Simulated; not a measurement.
# NaMoO2: structure and electronic properties, part 3 of 4

This session takes NaMoO2 and sets out to find the equilibrium cell, see whether it has a gap, which orbitals make up the states near it and how charge is shared and locate the band edges and the effective masses.

DFT r2SCAN, scalar-relativistic, plane waves, PAW. Earlier steps stand in the parts before.

**5. Bands, states and charges**

input.yaml reads:

```yaml
crystal:
  lattice:
    - [1.6172695877, 0.9337310318, 5.2351668248]
    - [-1.6172695877, 0.9337310318, 5.2351668248]
    - [0.0, -1.8674620636, 5.2351668249]
  atoms:
    - { symbol: Na, position: [0.5, 0.5, 0.5] }
    - { symbol: Mo, position: [0.0, 0.0, 0.0], spin: 1.93 }
    - { symbol: O, position: [0.2655187333, 0.2655187333, 0.2655187333], spin: 0.14 }
    - { symbol: O, position: [0.7344812667, 0.7344812667, 0.7344812667], spin: 0.14 }
basis:
  ecutwfc: 500
kpoints:
  mp_grid: { grid: [12, 12, 12] }
  band_path:
    path:
      - [[0.0, 0.0, 0.0], [0.5, 0.5, 0.5], [0.81212575, 0.18787425, 0.5]]
      - [[0.5, -0.18787425, 0.18787425], [0.5, 0.0, 0.0], [0.0, 0.0, 0.0], [0.34393713, -0.34393713, 0.0]]
      - [[0.65606287, 0.0, 0.34393713], [0.5, 0.0, 0.5], [0.0, 0.0, 0.0]]
    npoints: 14
hamiltonian:
  xc: r2scan
scf:
  occupations: { method: gaussian, width: 0.02 }
  n_extra_bands: 10
output:
  forces: true
  stress: true
  eigenvalues: true
  populations: true
  dos: { projected: true, de: 0.02, nscf_kmesh: { grid: [18, 18, 18] } }
  bader: true
  write_density: true
  write_potential: true
  elf: true
  volumetric_format: npy
magnetization:
  spin_polarized: true
checkpoint:
  read: start.run
  write: ck
  compress: false
  write_wavefunctions: false
  write_every: 100000
```

Run with:

```bash
$ dft run input.yaml --threads 1 --pin off --max-ram 2560MiB --backend cpu --events-out ev --progress --plain --runs-dir out
```

Log:

```text
Warning: checkpoint.read: basis.fft_grid_basis: the saved state records [[1, 0, -1], [0, 1, -1], [0, 0, 1]]; without it this run's FFT boxes would lie on [[1, -1, 0], [0, 1, 0], [0, -1, 1]]; this run lays them on the saved basis, on which the saved density and orbitals are stored
Warning: RAYON_NUM_THREADS=1 ignored (pool sized by the plan → 1); use --threads N
scf.n_extra_bands = 10 over 18 filled bands (N_el = 35.0): the run solves 28 bands
Engine: dft, aarch64-unknown-linux-gnu
Pseudopotentials: kind: paw
Pseudopotential: Na, paw, valence charge 9, recommended cutoff 500 eV (meta_gga), Na.paw
Pseudopotential: Mo, paw, valence charge 14, recommended cutoff 500 eV (meta_gga), Mo.paw
Pseudopotential: O, paw, valence charge 6, recommended cutoff 500 eV (meta_gga), O.paw
Functional definition: r2SCAN
  parameter k0 = 0.174
  parameter k1 = 0.065
  parameter a1 = 4.9479
  exchange = r2scan_x(k0 = k0, k1 = k1, a1 = a1)
  correlation = r2scan_c
Crystal: 4 atoms, lattice volume = 47.434 Å³
Basis set: ecut = 500 eV, 1207 PW (Γ), FFT grids on a1−a3, a2−a3, a3, exchange–correlation on 96×96×180 points (64 copies of the dense FFT grid, shifted against one another)
Bands: 28, of which v1, the nominal top of the filled ones, is band 18 counted from 1 (17 counted from 0)
Symmetry: 12 space group operations
Space group: R-3m (ITA 166), of the structure as read, at distance tolerance 3.6e-5 Å
Magnetic group: BNS 166.97 (UNI 1327), of the structure as read, at distance tolerance 3.6e-5 Å
k-points: 189 of 1728
Non-local potential: Na, projectors of the file, l = 0: 3, l = 1: 2, l = 2: 1
Non-local potential: Mo, projectors of the file, l = 0: 3, l = 1: 2, l = 2: 2, l = 3: 1
Non-local potential: O, projectors of the file, l = 0: 2, l = 1: 2, l = 2: 1
PAW form: soft (Blöchl's): semilocal exchange-correlation on the pseudo side does not see the compensation charge
PAW frozen core: Na, regenerated for the run's functional (the file was generated under x = pbe(κ = 0.804, μ = 0.2195149727645171), c = pbe(β = 0.06672455060314922))
PAW frozen core: Mo, regenerated for the run's functional (the file was generated under x = pbe(κ = 0.804, μ = 0.2195149727645171), c = pbe(β = 0.06672455060314922))
PAW frozen core: O, regenerated for the run's functional (the file was generated under x = pbe(κ = 0.804, μ = 0.2195149727645171), c = pbe(β = 0.06672455060314922))
PAW one-centre angular grid: Na, 302 points (default); XC on 339 of its mesh's 2595 points in the sphere
PAW one-centre angular grid: Mo, 590 points (default); XC on 160 Gauss nodes
PAW one-centre angular grid: O, 302 points (default); XC on 160 Gauss nodes
Initial density: read from a saved state, or passed on in memory by an earlier SCF of this step, an earlier step, the calling program or the single point that the run made first
Stability of the state it starts from, as read at its close in the collinear treatment: not read, because the mixer in use, unlike msr1, does not test its closes by its own steps (another_mixer); its run was given moments
Starting moments: Σ|m| = 2.21 μB on 3 of 4 sites; this step starts from the density that it was given
Initial wavefunctions: pseudopotential atomic-orbital guess
Functional: x = r2scan, c = r2scan; τ floored in thin density (d = 2e-4 eV/Å³)
iter 1 solved again at ethr=8.04e-8 eV; its pass at ethr=3.10e-3 eV (dr2=2.81e-5 eV) is discarded
SCF iter   1: F=—  HF=-7595.149261 eV  |F-HF|=—  |Δ(HF+E_count)|=         —  Δρ=6.46e-7 (↑3.72e-7 ↓6.46e-7)  dr2=2.21e-10  dr2_τ=3.67e-11  dr2_m=6.57e-11  M=3.000 μB ∫|m|=3.019 μB  β_m=1.20  ethr=8.04e-8  ⟨swp⟩=3.0  Hψ=75037  notcnv=0
eigensolver tolerance schedule: the retry pair's looser diagonalisation over-reported the residual by 127460.91 of it (diagonalisation noise at an unbounded share of the residual, at the tolerance the schedule requests for it); recorded, not acted on — ethr = c·dr2/N_el stays at c = 1.0e-1
preconditioner: auto → none  [insulator: Δε(μ)=1.001 eV  Ē_g=20.480 eV  σ=0.020 eV  W_gap=1.00  n_scr=16 (ndim 8)  ℏωp=27.0 eV  f_vac=0.046  D(μ)=0.00/eV (n_scr^D=0)  ε∞_Penn≈2.7]
SCF iter   2: F=-7595.149261 eV  HF=-7595.149261 eV  |F-HF|=6.46e-11  |Δ(HF+E_count)|=   2.69e-8  Δρ=5.35e-7 (↑4.29e-7 ↓5.35e-7)  dr2=1.64e-10  dr2_τ=3.65e-11  dr2_m=6.18e-11  M=3.000 μB ∫|m|=3.019 μB  ethr=1.00e-12  ⟨swp⟩=8.2  Hψ=54866  notcnv=0
SCF 1 converged in 2 iterations: F = -7595.149261 eV  dr2 = 1.64e-10
this state was not tested for a lower state beside it, because the mixer in use, unlike msr1, does not test its closes by its own steps (another_mixer; see scf.mixing.algorithm and scf.lower_state_search)
NSCF: frozen V_eff on 101 k-points
NSCF: frozen V_eff on 580 k-points
SCF converged after 2 iterations
Magnetization: 3.0000 μB (19.0000 up, 16.0000 down)
Absolute magnetization: 3.0191 μB (∫|ρ↑−ρ↓|, with the PAW one-centre terms)
Spin contamination: 0.0073 ħ² per cell (⟨S²⟩ above its minimum at these occupations)
Per-site moments (μB) at R_I (Å): [(-2.49232581401516e-5, 1.00176680844604), (1.7567100379749274, 0.8868051714757949), (0.1285904621141074, 0.8868051714757949), (0.1285904621141072, 0.8868051714757949)]
Free energy (F): -7595.149261 eV
Harris-Foulkes:  -7595.149261 eV  (|F-HF|=6.46e-11)
Internal energy: -7595.149261 eV  (E = F + TS)
E sigma→0 (E₀):  -7595.149261 eV
Fermi energy:    12.013771 eV
--- Per-component energies (eV) ---
  E_band       = -345.349287
  E_kinetic    = 915.879908
  E_local      = -2803.271963  (includes V_loc(G=0)·N_el)
  E_nonlocal   = 356.638265
  E_hartree    = 973.076109
  E_xc         = -363.049388
  E_vxc        = -523.239903  (∫ρ·V_xc dr)
  E_paw        = -3806.138835  (= ΣΔE_a)
  E_vpaw       = -272.623722  (= ΣTr[D̂ρ^β])
  E_aug_tail   = 0.001922  (compensation charges beyond the density's cutoff)
  E_vtau       = 35.114093  (kinetic-family band-sum trace: ∫τ·v_τ [+ j·A + Jᵃ·Aᵃ] dr)
  E_ewald      = -2867.973926
  E_core_change = -0.311353  (= ΣΔE_core)
  E_smearing   = -0.000000  (= −TS)
  E_closure    = -0.000000  (closes the sum)
  Σ components = -7595.149261   (vs F -7595.149261, Δ=0.00e0)
--- Forces (eV/Å), atoms counted from 1 ---
  atom   1  Na    -0.00000000    -0.00000000     0.00000000
  atom   2  Mo    -0.00000000     0.00000000     0.00000000
  atom   3  O      0.00000000    -0.00000000    -0.00152128
  atom   4  O      0.00000000     0.00000000     0.00152128
  max |Σ_I F_I| component: 1.16e-18 eV/Å
--- Stress (GPa, compression-positive) ---
       -0.026204      -0.000000      -0.000000
        0.000000      -0.026204       0.000000
        0.000000       0.000000       0.009245
  P = ⅓ Tr σ = -0.0144 GPa (-0.144 kbar)
--- Band table (eV; the first three rows and the last of 378) ---
  k-point 0 ↑: bands = ["-52.4535", "-42.9029", "-26.0606", "-25.8164", "-25.8164", "-13.3874", "-13.2849", "-13.2849", "-9.4597", "-8.2176", "3.9570", "4.8727", "4.8727", "7.6898", "7.8008", "7.8008", "10.0733", "10.0733", "11.4580", "13.6033", "15.4839", "15.4839", "17.4209", "20.3138", "24.8680", "26.1378", "26.1378", "27.8296"]
  k-point 1 ↑: bands = ["-52.4512", "-42.9023", "-26.0551", "-25.8427", "-25.8217", "-13.3842", "-13.2953", "-13.2867", "-9.3927", "-8.2572", "4.0686", "4.8597", "4.9424", "7.4038", "7.6390", "7.7316", "10.1811", "10.2529", "11.4858", "13.8729", "15.2324", "15.4692", "17.8378", "20.3715", "24.7022", "25.5495", "26.3085", "27.7318"]
  k-point 2 ↑: bands = ["-52.4449", "-42.9007", "-26.0403", "-25.9140", "-25.8363", "-13.3753", "-13.3231", "-13.2916", "-9.2144", "-8.3581", "4.3472", "4.8823", "5.1256", "6.5771", "7.3106", "7.7924", "10.3187", "10.6298", "11.5132", "14.2464", "15.2379", "15.4468", "18.5789", "20.5684", "24.2014", "24.4931", "26.7491", "27.5324"]
  k-point 188 ↓: bands = ["-50.4238", "-42.9053", "-23.6429", "-23.5325", "-23.5325", "-13.4067", "-13.2859", "-13.2859", "-9.0351", "-8.1170", "5.4178", "5.4178", "5.5163", "6.8316", "7.9351", "7.9351", "13.3257", "13.3257", "14.1580", "16.2241", "16.5704", "16.5704", "17.1418", "20.2309", "26.2459", "26.2459", "28.3962", "29.9832"]
--- Löwdin populations: 4 sites ---
  site symbol       q [e]    m [muB]
     0     Na      8.2488     0.0063
     1     Mo     12.8695     2.7258
     2      O      6.8712     0.1261
     3      O      6.8712     0.1261
  spilling = 0.003979 (of n_electrons = 35.000000)
--- Bader charges: 4 sites ---
  site symbol  charge [e]  shift [e]    m [muB]
     0     Na      0.8699     0.0006     0.0030
     1     Mo      1.8015     0.0001     2.5626
     2      O     -1.3357     0.0003     0.2172
     3      O     -1.3357     0.0003     0.2172
  estimated error of the sums over rays = 5.6e-4 e
```

Run time: 3 min. Hardware: 1 thread of Arm Neoverse V1, shared host; peak memory 1.1 GiB.

start.run is the saved state of the run that this one goes on from.

Per atom:

```csv
atom,moment in the atom's sphere (μB),Löwdin electrons,Bader charge (e),Bader volume (Å³)
Na1,0.00,8.25,+0.87,7.8
Mo2,1.76,12.87,+1.80,13.0
O3,0.13,6.87,-1.34,13.3
O4,0.13,6.87,-1.34,13.3
```

bands.tsv at the labelled points (eV, zero at the valence-band top; the bands nearest the gap):

```tsv
point	band 16 dn	band 17 up	band 18 up	band 19 up	band 17 dn	band 18 dn	band 19 dn	band 20 up
Γ	-3.48	-1.44	-1.44	-0.06	1.78	1.78	2.46	2.09
T	-3.58	-1.42	-1.42	-0.22	1.81	1.81	2.64	4.02
H2	-4.12	-1.38	-0.14	-0.09	1.79	2.71	2.94	3.52
H0	-4.12	-1.38	-0.14	-0.09	1.79	2.71	2.94	3.52
L	-4.14	-1.38	-0.19	-0.18	1.40	2.91	3.35	3.35
Γ	-3.48	-1.44	-1.44	-0.06	1.78	1.78	2.46	2.09
S0	-4.17	-1.38	-0.11	-0.10	1.81	2.81	2.85	3.55
S2	-4.17	-1.38	-0.11	-0.10	1.81	2.81	2.85	3.55
F	-3.87	-1.73	-0.19	-0.16	1.00	2.97	3.35	3.52
Γ	-3.48	-1.44	-1.44	-0.06	1.78	1.78	2.46	2.09
```

Highest filled and lowest empty level along the path:

```
distance (1/Å)  highest filled (eV)  lowest empty (eV)
          0.00                -0.06               1.78
          0.17                -0.09               1.79
          0.34                -0.16               1.80
          0.51                -0.21               1.81
          0.77                -0.19               1.79
          1.12                -0.08               1.84
          1.47                -0.14               1.83
          1.81                -0.09               1.79
          1.97                -0.10               1.89
          2.18                -0.12               1.82
          2.39                -0.17               1.50
          2.62                -0.17               1.41
          2.95                -0.06               1.56
          3.27                 0.00               1.71
          3.60                -0.05               1.78
          3.97                -0.01               1.81
          4.35                -0.06               2.12
          4.73                -0.14               2.00
          5.02                -0.10               1.81
          5.19                -0.15               1.60
          5.36                -0.18               1.28
          5.54                -0.17               1.04
          5.79                -0.16               1.08
          6.13                -0.11               1.48
          6.47                -0.02               1.72
          6.82                -0.06               1.78
```

Counts of states by energy window (eV from the valence-band top), total and by projection:

```
from  to  total  Mo 4d  O 2p
  -7  -6   3.06   0.76  2.11
  -6  -5   3.67   0.65  2.84
  -5  -4   3.27   0.27  2.88
  -4  -3   1.42   0.02  1.36
  -3  -2   0.00   0.00  0.00
  -2  -1   1.00   0.79  0.17
  -1   0   1.94   1.50  0.39
   0   1   0.06   0.04  0.02
   1   2   1.00   0.86  0.10
   2   3   1.64   1.23  0.21
   3   4   2.62   1.80  0.40
   4   5   1.75   1.09  0.36
   5   6   0.77   0.26  0.17
```

A further 21 or so states lie below the table's range.

Axes a, b and c in the maps are those of this run's conventional cell (a, b, c = 3.235, 3.235, 15.706 Å).

Density in a lattice plane of the grid's cell (edges 3.23 and 15.71 Å, at 0.000 of the third edge), which holds Na and Mo and O.

Ten even steps from '0' (0.03 e/Å³) to '9' (19.94 e/Å³):
```
100000
000000
000000
000000
310001
100000
000000
000000
000000
920002
000000
000000
000000
100000
310001
000000
000000
000000
100000
320002
```
Columns run along the first of these edges and rows up along the second, over one cell in 6 and 20 even steps from the bottom left corner. Atoms in the plane (fractional): Na at (1.00, 0.50), Mo at (0.00, 0.00), O at (1.00, 0.27), O at (1.00, 0.73).

ELF in the same plane.

Values, 12 rows by 6 columns:
```
0.32 0.16 0.38 0.61 0.38 0.16
0.11 0.03 0.01 0.10 0.01 0.03
0.54 0.81 0.39 0.08 0.39 0.81
0.39 0.18 0.18 0.40 0.18 0.18
0.01 0.06 0.38 0.57 0.38 0.06
0.14 0.60 0.03 0.02 0.03 0.60
0.01 0.06 0.38 0.57 0.38 0.06
0.39 0.18 0.18 0.40 0.18 0.18
0.54 0.81 0.39 0.08 0.39 0.81
0.11 0.03 0.01 0.10 0.01 0.03
0.32 0.16 0.38 0.61 0.38 0.16
0.23 0.75 0.21 0.07 0.21 0.75
```
Columns run along the first of these edges and rows up along the second, over one cell in 6 and 12 even steps from the bottom left corner. Atoms in the plane (fractional): Na at (1.00, 0.50), Mo at (0.00, 0.00), O at (1.00, 0.27), O at (1.00, 0.73).

Both are smooth fields of the valence electrons: close to the nuclei they are not physical.

Spin density (up less down) in a lattice plane of the grid's cell (edges 3.23 and 15.71 Å, at 0.000 of the third edge), which holds Na and Mo and O.

Values in e/Å³, 12 rows by 6 columns:
```
 0.13  0.06  0.01 -0.01  0.01  0.06
 0.00  0.00  0.00  0.00  0.00  0.00
 0.29  0.04  0.01  0.03  0.01  0.04
 0.00  0.03  0.15  0.29  0.15  0.03
 0.00  0.00  0.01  0.01  0.01  0.00
 0.00  0.00  0.00  0.00  0.00  0.00
 0.00  0.00  0.01  0.01  0.01  0.00
 0.00  0.03  0.15  0.29  0.15  0.03
 0.29  0.04  0.01  0.03  0.01  0.04
 0.00  0.00  0.00  0.00  0.00  0.00
 0.13  0.06  0.01 -0.01  0.01  0.06
 0.71  0.69  0.16  0.01  0.16  0.69
```
Columns run along the first of these edges and rows up along the second, over one cell in 6 and 12 even steps from the bottom left corner. Atoms in the plane (fractional): Na at (1.00, 0.50), Mo at (0.00, 0.00), O at (1.00, 0.27), O at (1.00, 0.73).

The highest ELF values outside the cores: 0.86 in the shell around O, 0.6 Å from O; 0.85 beside O, off the lines to its neighbours, 0.7 Å from O.

[end of part 3 of 4]
